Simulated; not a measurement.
# MgPb2WO6: one candidate structure, part 2 of 2

Aim: relax MgPb2WO6 from this start, structure listed in a database for this formula (Fm-3m, No. 225), and see where it ends.

DFT PBE, scalar-relativistic, plane waves, PAW. Earlier steps stand in the parts before.

## 4. Full relaxation

Contents of input.yaml:

```yaml
crystal:
  lattice:
    - [0.0, 4.0246375981, 4.0246375981]
    - [4.0246375981, 0.0, 4.0246375981]
    - [4.0246375981, 4.0246375981, 0.0]
  atoms:
    - { symbol: Mg, position: [0.5, 0.5, 0.5] }
    - { symbol: Pb, position: [0.75, 0.75, 0.75] }
    - { symbol: Pb, position: [0.25, 0.25, 0.25] }
    - { symbol: W, position: [0.0, 0.0, 0.0] }
    - { symbol: O, position: [0.7594565249, 0.2405434751, 0.7594565249] }
    - { symbol: O, position: [0.2405434751, 0.2405434751, 0.7594565249] }
    - { symbol: O, position: [0.7594565249, 0.7594565249, 0.2405434751] }
    - { symbol: O, position: [0.7594565249, 0.2405434751, 0.2405434751] }
    - { symbol: O, position: [0.2405434751, 0.7594565249, 0.2405434751] }
    - { symbol: O, position: [0.2405434751, 0.7594565249, 0.7594565249] }
basis:
  ecutwfc: 420
kpoints:
  mp_grid: { grid: [6, 6, 6] }
hamiltonian:
  xc: pbe
scf:
  occupations: { method: gaussian, width: 0.02 }
output:
  forces: true
  stress: true
  eigenvalues: true
relax:
  adjacent_minimum: "off"
  f_tol: 0.01
  max_steps: 80
  cell: { stress_tol: 0.05 }
```

Run with:

```bash
dft run input.yaml --threads 1 --pin off --max-ram 2560MiB --backend cpu --events-out ev --progress --plain --runs-dir out
```

The log of the run (excerpt; [...] marks lines left out):

```text
Warning: RAYON_NUM_THREADS=1 ignored (pool sized by the plan → 1); use --threads N
[...]
Pseudopotentials: kind: paw
Pseudopotential: Mg, paw, valence charge 10, recommended cutoff 420 eV (normal), Mg.paw
Pseudopotential: Pb, paw, valence charge 14, recommended cutoff 420 eV (normal), Pb.paw
Pseudopotential: W, paw, valence charge 14, recommended cutoff 420 eV (normal), W.paw
Pseudopotential: O, paw, valence charge 6, recommended cutoff 420 eV (normal), O.paw
Functional definition: PBE
[...]
Crystal: 10 atoms, lattice volume = 130.380 Å³
Basis set: ecut = 420 eV, 2637 PW (Γ), exchange–correlation on 80×80×80 points (8 copies of the dense FFT grid, shifted against one another)
Bands: 54, of which v1, the nominal top of the filled ones, is band 44 counted from 1 (43 counted from 0)
Symmetry: 48 space group operations
Space group: Fm-3m (ITA 225), of the structure as read, at distance tolerance 5.1e-5 Å
[...]
  cell:  # Å, volume = 130.3350 Å³
    - [-3.184607520559744e-36, 4.024176237122857, 4.024176237122857]
    - [4.024176237122857, -4.080278385717172e-36, 4.024176237122857]
    - [4.024176237122857, 4.024176237122857, 3.085088535542252e-36]
  atoms:
    - { symbol: Mg, position: [0.5, 0.5, 0.5] }
    - { symbol: Pb, position: [0.75, 0.75, 0.75] }
    - { symbol: Pb, position: [0.25, 0.25, 0.25] }
    - { symbol: W, position: [4.714346958209022e-21, 2.0204344106609972e-21, -3.3673906844350217e-21] }
    - { symbol: O, position: [0.7594900190598354, 0.24050998094016462, 0.7594900190598355] }
    - { symbol: O, position: [0.2405099809401646, 0.2405099809401646, 0.7594900190598354] }
    - { symbol: O, position: [0.7594900190598354, 0.7594900190598354, 0.24050998094016462] }
    - { symbol: O, position: [0.7594900190598354, 0.24050998094016462, 0.24050998094016462] }
    - { symbol: O, position: [0.24050998094016462, 0.7594900190598354, 0.24050998094016462] }
    - { symbol: O, position: [0.24050998094016462, 0.7594900190598354, 0.7594900190598355] }
```

It took 23 s on 1 thread of Arm Neoverse V1, shared host; peak memory 0.45 GiB.

Relaxation path:

```csv
step,E - E(step 1) (eV/cell),largest force component (eV/Å),pressure (GPa),volume (Å³)
1,0.0000,0.0138,-0.07,130.38
2,-0.0002,0.0013,0.02,130.33
3,-0.0002,0.0013,0.02,130.33
```

Step 1 is the start. Step 3 repeats the geometry before it on a plane-wave basis chosen anew for that cell, so its energy need not be comparable with the rows above.

Lengths and angles in the start's conventional setting:

|  | before | after | change |
| --- | --- | --- | --- |
| a (Å) | 8.049 | 8.048 | 0.0 % |
| b (Å) | 8.049 | 8.048 | 0.0 % |
| c (Å) | 8.049 | 8.048 | 0.0 % |
| volume (Å³/atom) | 13.04 | 13.03 | 0.0 % |
| shortest distance (Å) | 1.936 | 1.936 | 0.0 % |
| space group (0.01 Å) | Fm-3m | Fm-3m | same |

The run keeps the 48 symmetry operations of the start, so it could not have lowered the symmetry.

## 5. Changing settings: xc_grid 1

Contents of input.yaml:

```yaml
crystal:
  lattice:
    - [0.0, 4.0241762371, 4.0241762371]
    - [4.0241762371, 0.0, 4.0241762371]
    - [4.0241762371, 4.0241762371, 0.0]
  atoms:
    - { symbol: Mg, position: [0.5, 0.5, 0.5] }
    - { symbol: Pb, position: [0.75, 0.75, 0.75] }
    - { symbol: Pb, position: [0.25, 0.25, 0.25] }
    - { symbol: W, position: [0.0, 0.0, 0.0] }
    - { symbol: O, position: [0.7594900191, 0.2405099809, 0.7594900191] }
    - { symbol: O, position: [0.2405099809, 0.2405099809, 0.7594900191] }
    - { symbol: O, position: [0.7594900191, 0.7594900191, 0.2405099809] }
    - { symbol: O, position: [0.7594900191, 0.2405099809, 0.2405099809] }
    - { symbol: O, position: [0.2405099809, 0.7594900191, 0.2405099809] }
    - { symbol: O, position: [0.2405099809, 0.7594900191, 0.7594900191] }
basis:
  ecutwfc: 420
  xc_grid: 1
kpoints:
  mp_grid: { grid: [6, 6, 6] }
hamiltonian:
  xc: pbe
scf:
  occupations: { method: gaussian, width: 0.02 }
output:
  forces: true
  eigenvalues: true
  stress: true
```

Run with:

```bash
dft run input.yaml --threads 1 --pin off --max-ram 2560MiB --backend cpu --events-out ev --progress --plain --runs-dir out
```

The log of the run (excerpt; [...] marks lines left out):

```text
Warning: RAYON_NUM_THREADS=1 ignored (pool sized by the plan → 1); use --threads N
[...]
[... 6 set-up lines as earlier in the session ...]
[...]
Crystal: 10 atoms, lattice volume = 130.335 Å³
Basis set: ecut = 420 eV, 2637 PW (Γ)
Bands: 54, of which v1, the nominal top of the filled ones, is band 44 counted from 1 (43 counted from 0)
[... 2 set-up lines as earlier in the session ...]
k-points: 16 of 216
[...]
SCF iter   6: F=-39530.133311 eV  HF=-39530.133311 eV  |F-HF|=6.66e-9  |Δ(HF+E_count)|=   1.94e-8  Δρ=3.04e-6  dr2=1.27e-8  ethr=1.14e-10  ⟨swp⟩=6.3  Hψ=3321  notcnv=0
[...]
SCF converged after 6 iterations
Free energy (F): -39530.133311 eV
[...]
E sigma→0 (E₀):  -39530.133311 eV
Fermi energy:    10.991904 eV
[...]
--- Forces (eV/Å), atoms counted from 1 ---
  atom   1  Mg     0.00000000    -0.00000000     0.00000000
  atom   2  Pb    -0.00000000    -0.00000000     0.00000000
  atom   3  Pb     0.00000000     0.00000000    -0.00000000
  atom   4  W      0.00000000    -0.00000000     0.00000000
  atom   5  O     -0.00000000    -0.00131140     0.00000000
  atom   6  O     -0.00000000    -0.00000000     0.00131140
  atom   7  O     -0.00000000     0.00000000    -0.00131140
  atom   8  O      0.00131140    -0.00000000     0.00000000
[...]
--- Stress (GPa, compression-positive) ---
        0.017305       0.000000       0.000000
        0.000000       0.017305       0.000000
        0.000000      -0.000000       0.017305
  P = ⅓ Tr σ = 0.0173 GPa (0.173 kbar)
--- Band table (eV; the first three rows and the last of 16) ---
[...]
```

Run time: 6.1 s. Hardware: 1 thread of Arm Neoverse V1, shared host; peak memory 0.42 GiB.

```tsv
run	ending	energy change	pressure (GPa)	gap (eV)	force (eV/Å)	cycles	time
step 4	converged	0	0.0	2.52	0.00	-	23 s
variant	converged	0.0 meV/atom	0.0	2.52	0.00	6	6.1 s
```

Changing the numerical grids leaves the energy as it was (0.0 meV/atom).

## 6. Results

This closing draws on all 2 parts. Changes of volume or cell count from the first structure of part 1.

Formation energies count from the elements, computed with the same settings in runs not shown here.

```
                          quantity                                                                      value
               cell (conventional)  a = 8.048 Å, b = 8.048 Å, c = 8.048 Å, α = 90.00°, β = 90.00°, γ = 90.00°
                       space group                                                            Fm-3m (No. 225)
                            volume                                                              13.03 Å³/atom
                   gap on the mesh                                                                    2.52 eV
formation energy from the elements                                                             -1.887 eV/atom
```

The space group stayed Fm-3m, and from the first guess the volume went from 13.21 to 13.03 Å³/atom. With -1.89 eV/atom it lies under the elements, which doesn't yet make it stable against other compounds of them. Spin-orbit coupling is left out, which matters for the bands of Pb, W.

The gaps are Kohn-Sham values of a semilocal functional, not quasiparticle or optical gaps. Such gaps usually fall short of the measured ones; spin-orbit coupling, left out here, narrows gaps with Pb, so the two errors partly cancel.
